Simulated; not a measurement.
# Si3N4: field gradients as cell or settings change, part 3 of 4

More tests of how the quadrupolar parameters of Si3N4 respond to changes of cell, atoms or settings. The cell is an entry of the Crystallography Open Database (COD). Its positions were relaxed in an earlier run. Planned: z stretched by -1 %, ions relaxed; z stretched by +1 %, ions relaxed; z stretched by +2 %, ions relaxed; z stretched by +3 %, ions relaxed.

DFT, PBE, plane-wave PAW, default files, scalar-relativistic, frozen cores. The steps go on from the part before.

## 4. Z stretched by +2 %, ions relaxed

The input, input.yaml:

```yaml
crystal:
  lattice:
    - [-3.23735, 3.23735, 3.302097]
    - [3.23735, -3.23735, 3.302097]
    - [3.23735, 3.23735, -3.302097]
  atoms:
    - { symbol: Si, position: [0.25, 0.125, 0.875] }
    - { symbol: Si, position: [0.875, 0.25, 0.125] }
    - { symbol: Si, position: [0.75, 0.375, 0.625] }
    - { symbol: Si, position: [0.625, 0.75, 0.375] }
    - { symbol: Si, position: [0.125, 0.875, 0.25] }
    - { symbol: Si, position: [0.375, 0.625, 0.75] }
    - { symbol: "N", position: [0.5628, 0.5628, 0.5628] }
    - { symbol: "N", position: [0.4372, 0.5, 0.0] }
    - { symbol: "N", position: [0.5, 0.0, 0.9372] }
    - { symbol: "N", position: [0.0, 0.4372, 0.5] }
    - { symbol: "N", position: [0.9372, 0.5, 0.0] }
    - { symbol: "N", position: [0.0628, 0.0628, 0.0628] }
    - { symbol: "N", position: [0.0, 0.9372, 0.5] }
    - { symbol: "N", position: [0.5, 0.0, 0.4372] }
kpoints:
  mp_grid: { grid: [6, 6, 6] }
scf:
  occupations: { method: fermi_dirac, width: 0.02 }
hamiltonian:
  xc: pbe
  pseudopotentials: { kind: paw, frozen_core: stored }
output:
  forces: true
  stress: true
  populations: true
  efg: { quadrupole_moments_barn: { "N": 0.02044 } }
  write_density: true
  write_potential: true
  elf: true
  volumetric_format: npy
relax:
  f_tol: 0.02
  max_steps: 60
```

Launch:

```
$ dft run input.yaml --threads 4 --pin off --max-ram 8192MiB --backend cpu --events-out ev --progress --plain --runs-dir out
```

What it wrote:

```text
Warning: output.stress: scf.convergence.dr2_threshold = 1e-7 eV (the SCF's general default) is looser than the 1.4e-9 eV advised for a printed stress (1e-10 eV for each atom of the cell: 14). What an SCF threshold leaves in a stress goes as its square root, and in the free energy as the threshold itself, and one threshold admits the most on a small cell: of the crystals measured, under no hybrid functional and no lock of the moments, on runs that ended without the residual-converged pass, on stresses that held no estimate of that error, the worst erred by over 100 MPa in a component at 1e-7 eV an atom and by under 5 at 1e-10. Every solve of this run answers to scf.convergence.dr2_threshold, and the tensor of one is reported: a single SCF on the reported geometry and on this run's grids (its basis.xc_grid and basis.ecutrho_ratio typed), with scf.convergence.dr2_threshold at 1.4e-9 eV or tighter, prints it and tightens no other solve. Else set scf.convergence.dr2_threshold to 1.4e-9 eV or tighter. The threshold is an SCF's pass mark: one that does not reach it within its budget of iterations ends unconverged, or closes short of it on a stop that the run arms, and scf.convergence.dr2_threshold's page says what that costs each kind of run
Warning: RAYON_NUM_THREADS=4 ignored (pool sized by the plan → 4); use --threads N
Engine: dft, x86_64-unknown-linux-gnu
Pseudopotentials: kind: paw
Pseudopotential: Si, paw, valence charge 4, recommended cutoff 420 eV (normal), Si.paw
Pseudopotential: N, paw, valence charge 5, recommended cutoff 420 eV (normal), N.paw
Functional definition: PBE
  parameter kappa = 0.804
  parameter beta = 0.06672455060314922
  exchange = pbe_x(kappa = kappa, mu = beta*pi^2/3)
  correlation = pbe_c(beta = beta)
Crystal: 14 atoms, lattice volume = 138.430 Å³
Basis set: ecut = 420 eV, 2715 PW (Γ), exchange–correlation on 80×80×80 points (8 copies of the dense FFT grid, shifted against one another)
Bands: 46, of which v1, the nominal top of the filled ones, is band 32 counted from 1 (31 counted from 0)
Symmetry: 8 space group operations
Space group: I-42d (ITA 122), of the structure as read, at distance tolerance 5.2e-5 Å
k-points: 30 of 216 (time reversal used)
Non-local potential: Si, projectors of the file, l = 0: 2, l = 1: 2, l = 2: 2
Non-local potential: N, projectors of the file, l = 0: 2, l = 1: 2, l = 2: 1
PAW form: soft (Blöchl's): semilocal exchange-correlation on the pseudo side does not see the compensation charge
PAW one-centre angular grid: Si, 110 points (default); XC on 64 Gauss nodes
PAW one-centre angular grid: N, 110 points (default); XC on 64 Gauss nodes
Initial density: superposition of atomic densities (neutral atoms: chi_scale 0, normalization atom), corrected by the library's trained network
Initial wavefunctions: pseudopotential atomic-orbital guess
Functional: x = pbe(κ = 0.804, μ = 0.2195149727645171), c = pbe(β = 0.06672455060314922)
SCF iter   1: F=—  HF=-6900.368017 eV  |F-HF|=—  |Δ(HF+E_count)|=         —  Δρ=2.39e-3  dr2=4.04e-3  ethr=1.77e-3  ⟨swp⟩=6.3  Hψ=6488  notcnv=0  defer=60
preconditioner: auto → Resta (q_TF=auto, 2.399 Å⁻¹)  ε∞=4.3  [insulator: Δε(μ)=3.961 eV  Ē_g=13.910 eV  σ=0.020 eV  W_gap=1.00  n_scr=42 (ndim 8)  ℏωp=25.2 eV  f_vac=0.000  D(μ)=0.00/eV (n_scr^D=0)  ε∞_Penn≈4.3]
SCF iter   2: F=—  HF=-6900.370436 eV  |F-HF|=—  |Δ(HF+E_count)|=   2.42e-3  Δρ=1.29e-3  dr2=8.89e-4  ethr=6.31e-6  ⟨swp⟩=2.1  Hψ=2534  notcnv=0  defer=210
SCF iter   3: F=—  HF=-6900.370948 eV  |F-HF|=—  |Δ(HF+E_count)|=   5.12e-4  Δρ=2.77e-4  dr2=5.14e-5  ethr=1.39e-6  ⟨swp⟩=2.2  Hψ=2131  notcnv=0  defer=210
iter 4 did not close the SCF: its close was put off for the readings that it lacked (scf_convergence_deferred on its scf_iter line)
SCF iter   4: F=-6900.370983 eV  HF=-6900.370982 eV  |F-HF|=9.47e-7  |Δ(HF+E_count)|=   3.40e-5  Δρ=5.19e-5  dr2=1.50e-6  ethr=8.03e-8  ⟨swp⟩=2.0  Hψ=2034  notcnv=0  defer=210
iter 5 did not close the SCF: its close was put off for the readings that it lacked (scf_convergence_deferred on its scf_iter line)
SCF iter   5: F=-6900.370983 eV  HF=-6900.370983 eV  |F-HF|=6.17e-8  |Δ(HF+E_count)|=   1.11e-6  Δρ=1.19e-5  dr2=1.26e-7  ethr=2.35e-9  ⟨swp⟩=2.0  Hψ=2065  notcnv=0  defer=210
SCF iter   6: F=-6900.370983 eV  HF=-6900.370983 eV  |F-HF|=4.61e-9  |Δ(HF+E_count)|=   1.70e-8  Δρ=2.25e-6  dr2=4.18e-9  ethr=1.97e-10  ⟨swp⟩=6.0  Hψ=7946  notcnv=0
SCF 1 converged in 6 iterations: F = -6900.370983 eV  dr2 = 4.18e-9
relax step   1: F+E_penalty+E_count = -6900.37098308 eV  Δ(F+E_penalty+E_count) = +0.000e0 eV  max|allowed force component| = 3.016e-1 eV/Å  Δτ_max = 0.0000 Å  (6 SCF iters, dr2 threshold 1.00e-5 eV, accepted)
Initial density: handed on by an earlier stage of this run
Initial wavefunctions: those handed on with the density
iter 1 solved again at ethr=1.14e-6 eV; its pass at ethr=3.10e-3 eV (dr2=7.30e-4 eV) is discarded
SCF iter   1: F=—  HF=-6900.376767 eV  |F-HF|=—  |Δ(HF+E_count)|=         —  Δρ=7.28e-4  dr2=7.96e-4  ethr=1.14e-6  ⟨swp⟩=1.4  Hψ=3515  notcnv=0  defer=216
preconditioner: auto → Resta (q_TF=auto, 2.399 Å⁻¹)  ε∞=4.3  [insulator: Δε(μ)=3.984 eV  Ē_g=13.919 eV  σ=0.020 eV  W_gap=1.00  n_scr=42 (ndim 8)  ℏωp=25.2 eV  f_vac=0.000  D(μ)=0.00/eV (n_scr^D=0)  ε∞_Penn≈4.3]
SCF iter   2: F=—  HF=-6900.376597 eV  |F-HF|=—  |Δ(HF+E_count)|=   1.70e-4  Δρ=3.57e-4  dr2=1.83e-4  ethr=1.14e-6  ⟨swp⟩=2.0  Hψ=1917  notcnv=0  defer=216
SCF iter   3: F=-6900.376528 eV  HF=-6900.376528 eV  |F-HF|=1.31e-7  |Δ(HF+E_count)|=   6.90e-5  Δρ=4.30e-5  dr2=1.44e-6  ethr=8.88e-9  ⟨swp⟩=8.0  Hψ=10001  notcnv=0
SCF 2 converged in 3 iterations: F = -6900.376528 eV  dr2 = 1.44e-6
relax step   2: F+E_penalty+E_count = -6900.37652797 eV  Δ(F+E_penalty+E_count) = -5.545e-3 eV  max|allowed force component| = 2.290e-1 eV/Å  Δτ_max = 0.0030 Å  (3 SCF iters, dr2 threshold 5.69e-6 eV, accepted)
SCF iter   1: F=—  HF=-6900.382090 eV  |F-HF|=—  |Δ(HF+E_count)|=         —  Δρ=1.49e-3  dr2=2.47e-3  ethr=9.69e-5  ⟨swp⟩=3.0  Hψ=3417  notcnv=0  defer=216
preconditioner: auto → Resta (q_TF=auto, 2.399 Å⁻¹)  ε∞=4.3  [insulator: Δε(μ)=3.963 eV  Ē_g=13.919 eV  σ=0.020 eV  W_gap=1.00  n_scr=42 (ndim 8)  ℏωp=25.2 eV  f_vac=0.000  D(μ)=0.00/eV (n_scr^D=0)  ε∞_Penn≈4.3]
SCF iter   2: F=—  HF=-6900.381475 eV  |F-HF|=—  |Δ(HF+E_count)|=   6.15e-4  Δρ=7.13e-4  dr2=5.09e-4  ethr=3.85e-6  ⟨swp⟩=2.0  Hψ=2502  notcnv=0  defer=216
SCF iter   3: F=—  HF=-6900.381334 eV  |F-HF|=—  |Δ(HF+E_count)|=   1.41e-4  Δρ=9.47e-5  dr2=8.78e-6  ethr=7.95e-7  ⟨swp⟩=2.2  Hψ=1904  notcnv=0  defer=216
SCF iter   4: F=-6900.381336 eV  HF=-6900.381336 eV  |F-HF|=1.20e-8  |Δ(HF+E_count)|=   1.80e-6  Δρ=1.46e-5  dr2=4.16e-7  ethr=5.12e-9  ⟨swp⟩=9.0  Hψ=9033  notcnv=0
SCF 3 converged in 4 iterations: F = -6900.381336 eV  dr2 = 4.16e-7
relax step   3: F+E_penalty+E_count = -6900.38133560 eV  Δ(F+E_penalty+E_count) = -4.808e-3 eV  max|allowed force component| = 7.056e-2 eV/Å  Δτ_max = 0.0115 Å  (4 SCF iters, dr2 threshold 3.28e-6 eV, accepted)
SCF iter   1: F=—  HF=-6900.382029 eV  |F-HF|=—  |Δ(HF+E_count)|=         —  Δρ=9.31e-4  dr2=8.85e-4  ethr=2.54e-5  ⟨swp⟩=3.0  Hψ=3290  notcnv=0  defer=216
preconditioner: auto → Resta (q_TF=auto, 2.399 Å⁻¹)  ε∞=4.3  [insulator: Δε(μ)=3.987 eV  Ē_g=13.919 eV  σ=0.020 eV  W_gap=1.00  n_scr=42 (ndim 8)  ℏωp=25.2 eV  f_vac=0.000  D(μ)=0.00/eV (n_scr^D=0)  ε∞_Penn≈4.3]
SCF iter   2: F=—  HF=-6900.381880 eV  |F-HF|=—  |Δ(HF+E_count)|=   1.49e-4  Δρ=5.17e-4  dr2=2.65e-4  ethr=1.38e-6  ⟨swp⟩=1.0  Hψ=1620  notcnv=0  defer=216
SCF iter   3: F=—  HF=-6900.381906 eV  |F-HF|=—  |Δ(HF+E_count)|=   2.67e-5  Δρ=4.89e-5  dr2=1.95e-6  ethr=4.14e-7  ⟨swp⟩=2.1  Hψ=1850  notcnv=0  defer=216
SCF iter   4: F=-6900.381907 eV  HF=-6900.381907 eV  |F-HF|=1.00e-7  |Δ(HF+E_count)|=   5.40e-7  Δρ=1.60e-5  dr2=3.07e-7  ethr=7.39e-10  ⟨swp⟩=9.0  Hψ=8761  notcnv=0
SCF 4 converged in 4 iterations: F = -6900.381907 eV  dr2 = 3.07e-7
relax step   4: F+E_penalty+E_count = -6900.38190682 eV  Δ(F+E_penalty+E_count) = -5.712e-4 eV  max|allowed force component| = 1.706e-2 eV/Å  Δτ_max = 0.0078 Å  (4 SCF iters, dr2 threshold 4.73e-7 eV, accepted)
iter 1 solved again at ethr=4.61e-10 eV; its pass at ethr=3.10e-3 eV (dr2=2.95e-7 eV) is discarded
SCF iter   1: F=—  HF=-6900.381831 eV  |F-HF|=—  |Δ(HF+E_count)|=         —  Δρ=1.56e-5  dr2=2.92e-7  ethr=4.61e-10  ⟨swp⟩=1.0  Hψ=3480  notcnv=0  defer=216
preconditioner: auto → Resta (q_TF=auto, 2.399 Å⁻¹)  ε∞=4.3  [insulator: Δε(μ)=3.988 eV  Ē_g=13.919 eV  σ=0.020 eV  W_gap=1.00  n_scr=42 (ndim 8)  ℏωp=25.2 eV  f_vac=0.000  D(μ)=0.00/eV (n_scr^D=0)  ε∞_Penn≈4.3]
SCF iter   2: F=-6900.381907 eV  HF=-6900.381907 eV  |F-HF|=1.75e-8  |Δ(HF+E_count)|=   7.55e-5  Δρ=6.64e-6  dr2=6.15e-8  ethr=1.56e-10  ⟨swp⟩=6.0  Hψ=8258  notcnv=0
SCF 5 converged in 2 iterations: F = -6900.381907 eV  dr2 = 6.15e-8
relax step   5: F+E_penalty+E_count = -6900.38190692 eV  Δ(F+E_penalty+E_count) = -9.988e-8 eV  max|allowed force component| = 1.700e-2 eV/Å  Δτ_max = 0.0000 Å  (2 SCF iters, accepted)
NSCF: frozen V_eff on 30 k-points
the band table was solved once a step of the walk had ended and its energy, with any forces and stress, was formed, with the checks that follow a solve (7575 applications of the Hamiltonian). They found nothing against the state; the energy, forces and stress were not computed again (output.eigenvalues in the input reference)
SCF converged after 2 iterations
Free energy (F): -6900.381907 eV
Harris-Foulkes:  -6900.381907 eV  (|F-HF|=1.75e-8)
Internal energy: -6900.381907 eV  (E = F + TS)
E sigma→0 (E₀):  -6900.381907 eV
Fermi energy:    11.094046 eV
--- Per-component energies (eV) ---
  E_band       = 126.435646
  E_kinetic    = 1341.502896
  E_local      = -1768.691380  (includes V_loc(G=0)·N_el)
  E_nonlocal   = 506.421462
  E_hartree    = 564.114864
  E_xc         = -824.182376
  E_vxc        = -908.665017  (∫ρ·V_xc dr)
  E_paw        = -4098.828638  (= ΣΔE_a)
  E_vpaw       = -172.364502  (= ΣTr[D̂ρ^β])
  E_aug_tail   = 0.000841  (compensation charges beyond the density's cutoff)
  E_ewald      = -2620.719577
  E_smearing   = -0.000000  (= −TS)
  E_closure    = -0.000000  (closes the sum)
  Σ components = -6900.381907   (vs F -6900.381907, Δ=0.00e0)
--- Forces (eV/Å), atoms counted from 1 ---
  atom   1  Si     0.01699881     0.00000000     0.00000000
  atom   2  Si     0.00000000    -0.01699881    -0.00000000
  atom   3  Si    -0.01699881     0.00000000     0.00000000
  atom   4  Si     0.00000000     0.01699881    -0.00000000
  atom   5  Si    -0.00000000    -0.00000000    -0.00000000
  atom   6  Si    -0.00000000     0.00000000    -0.00000000
  atom   7  N     -0.00441723     0.01501851    -0.01232227
  atom   8  N      0.01501851     0.00441723     0.01232227
  atom   9  N      0.00441723    -0.01501851    -0.01232227
  atom  10  N     -0.01501851    -0.00441723     0.01232227
  atom  11  N     -0.00441723    -0.01501851     0.01232227
  atom  12  N      0.01501851    -0.00441723    -0.01232227
  atom  13  N      0.00441723     0.01501851     0.01232227
  atom  14  N     -0.01501851     0.00441723    -0.01232227
  max |Σ_I F_I| component: 1.32e-16 eV/Å
--- Stress (GPa, compression-positive) ---
       -1.941553       0.000000       0.000000
        0.000000      -1.941553       0.000000
        0.000000       0.000000      -5.503998
  P = ⅓ Tr σ = -3.1290 GPa (-31.290 kbar)
--- PAW observables at the nuclei: V_zz in 10²¹ V/m², potentials from the cell's mean, atoms counted from 1 ---
  atom   1  Si V_zz =    -0.068866   η = 0.6047   by run symmetry: allowed
            electrostatic potential = -1360.482535 V   contact ρ = none
  atom   2  Si V_zz =    -0.068866   η = 0.6047   by run symmetry: allowed
            electrostatic potential = -1360.482535 V   contact ρ = none
  atom   3  Si V_zz =    -0.068866   η = 0.6047   by run symmetry: allowed
            electrostatic potential = -1360.482535 V   contact ρ = none
  atom   4  Si V_zz =    -0.068866   η = 0.6047   by run symmetry: allowed
            electrostatic potential = -1360.482535 V   contact ρ = none
  atom   5  Si V_zz =    -0.429581   η = 0.0000   by run symmetry: allowed
            electrostatic potential = -1360.451652 V   contact ρ = none
  atom   6  Si V_zz =    -0.429581   η = 0.0000   by run symmetry: allowed
            electrostatic potential = -1360.451652 V   contact ρ = none
  atom   7  N  V_zz =    -6.151849   η = 0.0493   by run symmetry: allowed   C_q = -3.0405 MHz
            electrostatic potential = -516.910936 V   contact ρ = none
  atom   8  N  V_zz =    -6.151849   η = 0.0493   by run symmetry: allowed   C_q = -3.0405 MHz
            electrostatic potential = -516.910936 V   contact ρ = none
  atom   9  N  V_zz =    -6.151849   η = 0.0493   by run symmetry: allowed   C_q = -3.0405 MHz
            electrostatic potential = -516.910936 V   contact ρ = none
  atom  10  N  V_zz =    -6.151849   η = 0.0493   by run symmetry: allowed   C_q = -3.0405 MHz
            electrostatic potential = -516.910936 V   contact ρ = none
  atom  11  N  V_zz =    -6.151849   η = 0.0493   by run symmetry: allowed   C_q = -3.0405 MHz
            electrostatic potential = -516.910936 V   contact ρ = none
  atom  12  N  V_zz =    -6.151849   η = 0.0493   by run symmetry: allowed   C_q = -3.0405 MHz
            electrostatic potential = -516.910936 V   contact ρ = none
  atom  13  N  V_zz =    -6.151849   η = 0.0493   by run symmetry: allowed   C_q = -3.0405 MHz
            electrostatic potential = -516.910936 V   contact ρ = none
  atom  14  N  V_zz =    -6.151849   η = 0.0493   by run symmetry: allowed   C_q = -3.0405 MHz
            electrostatic potential = -516.910936 V   contact ρ = none
--- Band table (eV; the first three rows and the last of 30) ---
  k-point 0: bands = ["-8.9464", "-6.1620", "-6.1387", "-6.1387", "-5.6544", "-5.6179", "-5.6179", "-5.0067", "-0.6493", "-0.5762", "0.5062", "0.5062", "0.5115", "3.3875", "3.5740", "3.5740", "3.9664", "5.0119", "5.0919", "5.1197", "5.1197", "5.1284", "6.1428", "6.2255", "6.2255", "7.1813", "7.1813", "7.2122", "8.9016", "8.9313", "8.9313", "9.0157", "13.4857", "13.5993", "13.5993", "13.6618", "13.6641", "13.7553", "14.8812", "14.8812", "14.9238", "16.6303", "16.8102", "16.8102", "17.4668", "17.6739"]
  k-point 1: bands = ["-8.8114", "-6.3655", "-6.2471", "-6.2173", "-5.7068", "-5.6460", "-5.5607", "-4.9916", "-0.4368", "-0.2960", "0.6333", "0.6985", "0.7976", "3.1847", "3.4197", "3.4753", "4.2902", "4.7441", "4.7972", "4.9707", "5.0888", "5.2962", "5.8240", "6.0128", "6.1666", "7.1300", "7.1821", "7.2189", "8.5654", "8.7548", "8.9608", "8.9613", "13.1579", "13.3270", "13.8020", "13.9516", "14.1383", "14.5024", "15.2970", "15.3735", "15.4233", "16.7414", "16.8246", "16.9664", "17.7942", "17.8174"]
  k-point 2: bands = ["-8.4163", "-7.0415", "-6.3677", "-6.3473", "-5.7456", "-5.6893", "-5.3782", "-5.0290", "0.0961", "0.1750", "0.9294", "1.0413", "1.6796", "2.7045", "3.3808", "3.5542", "3.8942", "4.2653", "4.5135", "4.5789", "4.8421", "5.3426", "5.5292", "5.8560", "6.0886", "6.9495", "6.9765", "7.4356", "7.7649", "8.2895", "9.0253", "9.0294", "13.4942", "13.5654", "14.2644", "14.7015", "14.9028", "15.1743", "15.8073", "16.0486", "16.3012", "16.6996", "17.1523", "17.2876", "17.7477", "18.1574"]
  k-point 29: bands = ["-6.8558", "-6.8558", "-6.7810", "-6.7810", "-6.7799", "-6.7799", "-5.1122", "-5.1122", "1.9234", "1.9234", "1.9775", "1.9775", "1.9934", "1.9934", "3.5763", "3.5763", "3.6852", "3.6852", "3.6874", "3.6874", "4.6887", "4.6887", "4.8432", "4.8432", "7.1596", "7.1596", "7.2315", "7.2315", "7.2739", "7.2739", "7.9118", "7.9118", "14.3818", "14.3818", "14.4190", "14.4190", "14.4709", "14.4709", "17.2843", "17.2843", "17.4481", "17.4481", "17.4941", "17.4941", "18.2812", "18.2812"]
--- Relaxed structure (5 steps of the walk, 5 accepted, 0 SCFs on fresh bases) ---
  F+E_penalty+E_count = -6900.38190692 eV   max|allowed force component| = 1.700e-2 eV/Å
  atoms:
    - { symbol: Si, position: [0.25, 0.12571811641370995, 0.87571811641371] }
    - { symbol: Si, position: [0.8742818835862902, 0.24999999999999994, 0.12428188358629011] }
    - { symbol: Si, position: [0.75, 0.3742818835862901, 0.6242818835862901] }
    - { symbol: Si, position: [0.6257181164137098, 0.75, 0.3757181164137099] }
    - { symbol: Si, position: [0.12499999999999994, 0.875, 0.24999999999999994] }
    - { symbol: Si, position: [0.37500000000000006, 0.625, 0.75] }
    - { symbol: N, position: [0.5633313880712494, 0.5645068653896598, 0.5628274810570337] }
    - { symbol: N, position: [0.43549313461034017, 0.49832061566737396, -0.0011754773184104311] }
    - { symbol: N, position: [0.5016793843326259, 0.0005039070142155988, 0.9371725189429663] }
    - { symbol: N, position: [-0.0005039070142156127, 0.43666861192875067, 0.5011754773184105] }
    - { symbol: N, position: [0.9366686119287506, 0.4994960929857843, 0.0011754773184104172] }
    - { symbol: N, position: [0.0645068653896598, 0.06333138807124937, 0.06282748105703376] }
    - { symbol: N, position: [-0.001679384332626016, 0.9354931346103402, 0.4988245226815895] }
    - { symbol: N, position: [0.5005039070142157, 0.0016793843326260438, 0.4371725189429662] }
--- Löwdin populations: 14 sites ---
  site symbol       q [e]
     0     Si      2.5984
     1     Si      2.5984
     2     Si      2.5984
     3     Si      2.5984
     4     Si      2.6011
     5     Si      2.6011
     6      N      5.9414
     7      N      5.9414
     8      N      5.9414
     9      N      5.9414
    10      N      5.9414
    11      N      5.9414
    12      N      5.9414
    13      N      5.9414
  spilling = 0.013643 (of n_electrons = 64.000000)
```

Run time: 17 s. Hardware: 4 threads of Intel Xeon Platinum 8488C (Sapphire Rapids), shared host; peak memory 0.61 GiB.

Step by step:

| step | energy change (eV) | largest force component (eV/Å) |
| --- | --- | --- |
| 1 | 0.0000 | 0.302 |
| 2 | -0.0055 | 0.229 |
| 3 | -0.0104 | 0.071 |
| 4 | -0.0109 | 0.017 |
| 5 | -0.0109 | 0.017 |

Largest displacement: 0.009 Å (atom 11 and its like, N); mean 0.007 Å.

At the end: gap on the mesh 3.99 eV, largest force 0.020 eV/Å, pressure -3.1 GPa.

Against step 2 (V_zz in 10²¹ V/m²):

| site | atoms | V_zz, step 2 | V_zz, step 4 | η, step 2 | η, step 4 |
| --- | --- | --- | --- | --- | --- |
| Si1 | 1, 2, 3, … | -0.094 | -0.069 | 0.25 | 0.60 |
| Si5 | 5, 6 | 0.16 | -0.43 | 0.00 | 0.00 |
| N | 7, 8, 9, … | -5.90 | -6.15 | 0.03 | 0.05 |

The sizes of the gradients above 0.15 moved by over a factor of two at Si5 (0.16 to -0.43), with a change of sign at Si5. With rigid cores the core electrons don't respond to the crystal's field.

(Part 3 of 4 ends here.)
